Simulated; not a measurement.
# InSb3: what changed settings do, part 2 of 2

The task: vary one input for InSb3 at random, run each variation, and where one fails, undo its changes one group at a time.

DFT PBE, scalar-relativistic, plane waves, PAW for the reference; the trials change it, as their inputs show. Earlier steps stand in the parts before.

These settings were drawn at random to show what each does; none of the numbers is a converged property of the crystal.

The input of step 2, to which the differences refer:

```yaml
crystal:
  lattice:
    - [0.0, 3.794555, 3.794555]
    - [3.794555, 0.0, 3.794555]
    - [3.794555, 3.794555, 0.0]
  atoms:
    - { symbol: In, position: [0.0, 0.0, 0.0] }
    - { symbol: Sb, position: [0.25, 0.25, 0.25] }
    - { symbol: Sb, position: [0.75, 0.75, 0.75] }
    - { symbol: Sb, position: [0.5, 0.5, 0.5] }
basis:
  ecutwfc: 420
kpoints:
  mp_grid: { grid: [4, 4, 4] }
hamiltonian:
  xc: pbe
scf:
  occupations: { method: gaussian, width: 0.1 }
output:
  forces: true
  stress: true
  eigenvalues: true
```

**6. Trial 4**

input.yaml: that of step 2 with these lines changed.

```diff
@@ -7,3 +7,2 @@
     - { symbol: In, position: [0.0, 0.0, 0.0] }
-    - { symbol: Sb, position: [0.25, 0.25, 0.25] }
     - { symbol: Sb, position: [0.75, 0.75, 0.75] }
@@ -17,3 +16,3 @@
 scf:
-  occupations: { method: gaussian, width: 0.1 }
+  occupations: { method: tetrahedron }
 output:
```

Started as:

```bash
$ dft run input.yaml --threads 1 --pin off --max-ram 1331MiB --backend cpu --events-out ev --progress --plain --runs-dir out
```

Log (excerpt; [...] marks lines left out):

```text
Warning: output.forces, output.stress, relax.cell or npt_langevin: where a Kohn–Sham band that disperses or a degenerate level is filled in part under the method tetrahedron, the forces or the stress that this run publishes need not agree with its energy (scf.occupations.method in the [...]
Warning: RAYON_NUM_THREADS=1 ignored (pool sized by the plan → 1); use --threads N
band count auto-derived: 27 (N_el = 43.0; filled up to band 22; 26 by the electrons, moments and atoms)
[...]
Pseudopotentials: kind: paw
Pseudopotential: In, paw, valence charge 13, recommended cutoff 420 eV (normal), In.paw
Pseudopotential: Sb, paw, valence charge 15, recommended cutoff 420 eV (normal), Sb.paw
Functional definition: PBE
[...]
Crystal: 3 atoms, lattice volume = 109.273 Å³
Basis set: ecut = 420 eV, 2109 PW (Γ), exchange–correlation on 72×72×72 points (8 copies of the dense FFT grid, shifted against one another)
Bands: 27, of which v1, the nominal top of the filled ones, is band 22 counted from 1 (21 counted from 0)
Symmetry: 24 space group operations
[...]
SCF iter   8: F=-18566.118299 eV  HF=-18566.118299 eV  |F-HF|=1.28e-9  |Δ(HF+E_count)|=   5.37e-6  Δρ=2.51e-6  dr2=5.55e-9  ethr=2.33e-10  ⟨swp⟩=5.5  Hψ=809  notcnv=0
[...]
SCF converged after 8 iterations
Stability not checked: this state was not tested for a lower state beside it, because cold or Methfessel-Paxton smearing, or corrected tetrahedra, fill the levels in a way that the test cannot read (fill_not_monotonic; see scf.lower_state_search)
Free energy (F): -18566.118299 eV
[...]
E sigma→0 (E₀):  -18566.118299 eV
Entropy (-TS):   -0.007803 eV (-2.601 meV/atom)
Fermi energy:    7.276833 eV
[...]
--- Forces (eV/Å), atoms counted from 1 ---
  atom   1  In     0.00000000    -0.00000000     0.00000000
  atom   2  Sb     0.00000000    -0.00000000    -0.00000000
  atom   3  Sb    -0.00000000     0.00000000     0.00000000
[...]
--- Stress (GPa, compression-positive) ---
       -2.441635       0.000000      -0.000000
        0.000000      -2.441635       0.000000
       -0.000000       0.000000      -2.441635
  P = ⅓ Tr σ = -2.4416 GPa (-24.416 kbar)
--- Band table (eV; the first three rows and the last of 8) ---
[... band rows left out ...]
[...]
```

It took 3.4 s on 1 thread of an Arm CPU, shared host; peak memory 0.3 GiB.

The run converges in 8 SCF iterations on 8 irreducible k-points: pressure -2.44 GPa, no gap on the mesh. It warns that forces and stress under tetrahedra may miss the energy's slope.

**7. Trial 5**

input.yaml: that of step 2 with these lines changed.

```diff
@@ -16,2 +16,3 @@
   xc: pbe
+  hubbard: { sites: [{ species: In, l: d, u_eff: 5.6 }] }
 scf:
```

Started as:

```bash
$ dft run input.yaml --threads 1 --pin off --max-ram 1331MiB --backend cpu --events-out ev --progress --plain --runs-dir out
```

Log (excerpt; [...] marks lines left out):

```text
Warning: RAYON_NUM_THREADS=1 ignored (pool sized by the plan → 1); use --threads N
In: projections on atomic orbitals take those of the free atom [Kr] 4d10 5s2 5p1, of charge +0.00 (hamiltonian.pseudopotentials.projection_atoms); the dataset's partial waves leave at most 3.8e-6 of an orbital's norm unspanned inside its sphere
Sb: projections on atomic orbitals take those of the free atom [Kr] 4d10 5s2 5p3, of charge +0.00 (hamiltonian.pseudopotentials.projection_atoms); the dataset's partial waves leave at most 3.6e-6 of an orbital's norm unspanned inside its sphere
[...]
Pseudopotentials: kind: paw
Pseudopotential: In, paw, valence charge 13, recommended cutoff 420 eV (normal), In.paw
Pseudopotential: Sb, paw, valence charge 15, recommended cutoff 420 eV (normal), Sb.paw
Functional definition: PBE
[...]
Crystal: 4 atoms, lattice volume = 109.273 Å³
[...]
SCF iter   1: F=—  HF=-25050.559068 eV  |F-HF|=—  |Δ(HF+E_count)|=         —  Δρ=1.64e-2  dr2=5.31e-1  ethr=9.02e-4  ⟨swp⟩=1.0  Hψ=1504  notcnv=0
[...]
SCF iter   7: F=-25050.391900 eV  HF=-25050.391900 eV  |F-HF|=6.55e-11  |Δ(HF+E_count)|=   1.35e-7  Δρ=4.21e-6  dr2=1.91e-8  ethr=1.72e-10  ⟨swp⟩=9.2  Hψ=1203  notcnv=0
[...]
SCF converged after 7 iterations
Free energy (F): -25050.391900 eV
[...]
E sigma→0 (E₀):  -25050.369741 eV
Entropy (-TS):   -0.044318 eV (-11.080 meV/atom)
Fermi energy:    10.936354 eV
[...]
--- Forces (eV/Å), atoms counted from 1 ---
  atom   1  In    -0.00000000     0.00000000    -0.00000000
  atom   2  Sb    -0.00000000    -0.00000000    -0.00000000
  atom   3  Sb     0.00000000    -0.00000000     0.00000000
  atom   4  Sb     0.00000000    -0.00000000     0.00000000
[...]
--- Stress (GPa, compression-positive) ---
       -1.203845       0.000000       0.000000
        0.000000      -1.203845       0.000000
       -0.000000       0.000000      -1.203845
  P = ⅓ Tr σ = -1.2038 GPa (-12.038 kbar)
--- Band table (eV; the first three rows and the last of 8) ---
[...]
Occupation matrices written to <dir>
```

It took 4.4 s on 1 thread of an Arm CPU, shared host; peak memory 0.36 GiB.

The run converges in 7 SCF iterations on 8 irreducible k-points: pressure -1.20 GPa, no gap on the mesh. It warns that the count of filled bands differs between k-points. Under a U the state reached may not be the lowest.

**8. Trial 6**

The input, input.yaml:

```yaml
crystal:
  lattice:
    - [0.0, 3.794555, 3.794555]
    - [3.794555, 0.0, 3.794555]
    - [3.794555, 3.794555, 0.0]
  atoms:
    - { symbol: In, position: [0.0448562892, -0.0192364333, -0.0590231294] }
    - { symbol: Sb, position: [0.1904448647, 0.3462679647, 0.2031900131] }
    - { symbol: Sb, position: [0.7613022483, 0.7500942507, 0.7182943807] }
    - { symbol: Sb, position: [0.5199209232, 0.5472733765, 0.4989729144] }
basis:
  ecutwfc: 420
kpoints:
  mp_grid: { kspacing: 0.86 }
hamiltonian:
  xc: pbe
scf:
  occupations: { method: explicit }
  lower_state_search: "off"
  max_iter: 30
  convergence: { dr2_threshold: "1e-8 eV" }
output:
  forces: true
  stress: true
  eigenvalues: true
```

Started as:

```bash
$ dft run input.yaml --threads 1 --pin off --max-ram 1331MiB --backend cpu --events-out ev --progress --plain --runs-dir out
```

Log:

```text
Error: invalid value for `scf.occupations.values`: required for method: explicit
```

It took 0.01 s on 1 thread, shared host; peak memory 0.05 GiB.

The program refuses the input.

**9. Trial 6, with the occupations set back**

input.yaml: that of step 8 with these lines changed.

```diff
@@ -17,3 +17,3 @@
 scf:
-  occupations: { method: explicit }
+  occupations: { method: gaussian, width: 0.1 }
   lower_state_search: "off"
```

Started as:

```bash
$ dft run input.yaml --threads 1 --pin off --max-ram 1331MiB --backend cpu --events-out ev --progress --plain --runs-dir out
```

Log (excerpt; [...] marks lines left out):

```text
Warning: output.stress: scf.convergence.dr2_threshold = 1e-8 eV is looser than the 4e-10 eV advised for a printed stress (1e-10 eV for each atom of the cell: 4). What an SCF threshold leaves in a stress goes as its square root, and in the free energy as the threshold itself, and one [...]
Warning: RAYON_NUM_THREADS=1 ignored (pool sized by the plan → 1); use --threads N
[...]
Pseudopotentials: kind: paw
Pseudopotential: In, paw, valence charge 13, recommended cutoff 420 eV (normal), In.paw
Pseudopotential: Sb, paw, valence charge 15, recommended cutoff 420 eV (normal), Sb.paw
Functional definition: PBE
[...]
Crystal: 4 atoms, lattice volume = 109.273 Å³
Basis set: ecut = 420 eV, 2109 PW (Γ), exchange–correlation on 72×72×72 points (8 copies of the dense FFT grid, shifted against one another)
Bands: 35, of which v1, the nominal top of the filled ones, is band 29 counted from 1 (28 counted from 0)
Symmetry: 1 space group operations
Space group: P1 (ITA 1), of the structure as read, at distance tolerance 4.8e-5 Å
k-points: 8
[...]
SCF iter   1: F=—  HF=-25049.929156 eV  |F-HF|=—  |Δ(HF+E_count)|=         —  Δρ=6.67e-3  dr2=8.66e-2  ethr=1.77e-3  ⟨swp⟩=8.9  Hψ=1278  notcnv=0
[...]
SCF iter   9: F=-25049.901143 eV  HF=-25049.901143 eV  |F-HF|=6.98e-10  |Δ(HF+E_count)|=  5.20e-10  Δρ=9.77e-7  dr2=1.42e-9  ethr=1.72e-11  ⟨swp⟩=8.9  Hψ=1047  notcnv=0
[...]
SCF converged after 9 iterations
Free energy (F): -25049.901143 eV
[...]
E sigma→0 (E₀):  -25049.892053 eV
Entropy (-TS):   -0.018180 eV (-4.545 meV/atom)
Fermi energy:    11.124031 eV
[...]
--- Forces (eV/Å), atoms counted from 1 ---
  atom   1  In     1.67070547    -0.52469163     1.08211423
  atom   2  Sb    -1.30606928     1.55392106    -0.99324910
  atom   3  Sb     0.43183508    -0.25368751     0.38819012
  atom   4  Sb    -0.79646794    -0.77554319    -0.47705447
[...]
--- Stress (GPa, compression-positive) ---
        3.485443      -0.660324      -0.629415
       -0.660324       6.881454       1.140040
       -0.629415       1.140040       5.041579
  P = ⅓ Tr σ = 5.1362 GPa (51.362 kbar)
--- Band table (eV; the first three rows and the last of 8) ---
[...]
```

Wall time 3 s (1 thread of an Arm CPU, shared host); peak memory 0.34 GiB.

The run converges in 9 SCF iterations on 8 irreducible k-points: energy 124 meV per atom above the reference, pressure 5.14 GPa, largest force 2.260 eV/Å, no gap on the mesh. It warns that the typed SCF threshold is loose for the stress.

**10. The trials side by side**

The summary covers parts 1 to 2.

```
trial                                                                                                        keys drawn  first outcome         set back  last run, energy against the reference (per atom)  its CPU time
    1                                                             the wavefunction cutoff, the SCF limits, the k-points      converged             none                                            1.62 eV         7.8 s
    2  the band count, the charge, the SCF limits, the k-points, the occupations, the density cutoff, the spin settings      converged             none                                                n/a         7.4 s
    3                                                                the wavefunction cutoff, the occupations, the task      converged             none                                            190 meV         5.3 s
    4                                                                                    the structure, the occupations      converged             none                                                n/a         3.3 s
    5                                                                                                  the Hubbard term      converged             none                                                n/a         4.4 s
    6                         the structure, the SCF limits, the k-points, the occupations, the search for lower states        refused  the occupations                                            124 meV           3 s
```

Of the 6 drawn inputs in this table 5 converged at once. Energies (at zero smearing) are compared only where functional, U, dispersion, potentials, charge, fields and number of atoms are the reference's. These settings were drawn at random to show what each does; none of the numbers is a converged property of the crystal.
